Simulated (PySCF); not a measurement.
# GeSe: bond curves at several levels of theory

What are the lowest state that PBE0 finds, the bond length, vibrational wavenumber and bond energy of GeSe, and how much do these hang on the method?

Computed with PySCF 2.14.0. Level: Ge cc-pVDZ-PP with ECP10, Se cc-pVDZ-PP with ECP10, scalar-relativistic core potentials.

### Step 1. Set-up

A driver script around PySCF takes these settings:

- atoms: Ge, Se
- charge: 0
- basis: Ge cc-pVDZ-PP with ECP10, Se cc-pVDZ-PP with ECP10
- Hamiltonian: scalar-relativistic core potentials
- basis functions: 46
- electrons treated: 46
- masses in u: 73.9212, 79.9165
- levels: PBE0, PBE, r²SCAN, M06-2X, MN15, PW91, CAM-B3LYP, HF, MP2, SCS-MP2, CCSD, CCSD(T)
- grid: 80 radial by 434 angular points
- occupations: held fixed by the projection of orbital angular momentum
- dissociation limit: Ge + Se, each in its ground configuration
- starting distance in angstrom: 2.275
- values of 2S to try: 0, 2, 4

The run is started by

```
> OMP_NUM_THREADS=1 python dia.py task.json out
```

Further steps of the session: The PBE0 curve of the state that the search chose; Other states along the same grid; PBE (GGA); r²SCAN; M06-2X (hybrid meta-GGA); MN15 (hybrid meta-GGA); PW91 (GGA); CAM-B3LYP (range-separated hybrid); RHF (mean field); Adding correlation.

Before running it: what results should come out? Wanted: for each run, Re; ωe; De; μ.

**Answer**, as computed:

Lowest PBE0 solution found, without spin–orbit coupling: ¹Σ⁺ (singlet), closed shell. State 2 has its PBE0 minimum 2.29 eV higher. The other levels ran on the lowest alone.

```csv
level,Re (Å),ωe (cm⁻¹),De (eV),μ (D)
RHF,2.123,443,2.66,-2.50
RHF-MP2,2.160,407,4.79,n/a
RHF-SCS-MP2,2.160,408,4.60,n/a
RHF-CCSD,2.154,415,4.37,n/a
RHF-CCSD(T),2.170,396,4.63,n/a
PBE,2.178,387,5.34,-1.75
PW91,2.177,387,5.38,-1.75
r²SCAN,2.150,406,5.16,-1.78
PBE0,2.148,413,4.99,-1.94
MN15,2.152,414,4.86,-1.93
M06-2X,2.153,419,4.62,-2.26
CAM-B3LYP,2.138,422,4.81,-2.00
measured,2.134629,408.7,n/a,n/a
```

De is counted to Ge + Se in their ground configurations. A positive dipole means Ge(−)Se(+).

Measured values: Huber and Herzberg, Constants of Diatomic Molecules, 1979.

Differences from the measured constants:

```csv
level,Re (mÅ),ωe (%)
RHF,-12,+8.5
RHF-MP2,+25,-0.3
RHF-SCS-MP2,+25,-0.1
RHF-CCSD,+19,+1.6
RHF-CCSD(T),+36,-3.2
PBE,+43,-5.4
PW91,+42,-5.3
r²SCAN,+16,-0.6
PBE0,+13,+1.0
MN15,+17,+1.3
M06-2X,+19,+2.4
CAM-B3LYP,+3,+3.2
```

In words: Against the measured constants, the bond length is nearest at CAM-B3LYP (+3 mÅ) and farthest at PBE (+43 mÅ); the wavenumber is nearest at RHF-SCS-MP2 (-0.1 %) and farthest at RHF (+8.5 %). Hartree–Fock falls on the short and stiff side, its usual fault. PBE gives a bond that is too long and too soft, as GGAs tend to. In a basis this small the correlated methods are far from their limit, so the ranking is that of method and basis together. Of the levels with a De here, RHF gives the least (2.66 eV) and PW91 the most (5.38 eV).

Correlated steps freeze 8 core orbitals. T1 is 0.018 near the minimum (highest on the curve 0.037), which may point to more than one leading configuration.

**Sources of the measured values.**

From Huber and Herzberg, Constants of Diatomic Molecules, 1979, for the gas: bond length Re 2.13463 Å; harmonic wavenumber ωe 408.7 cm⁻¹.
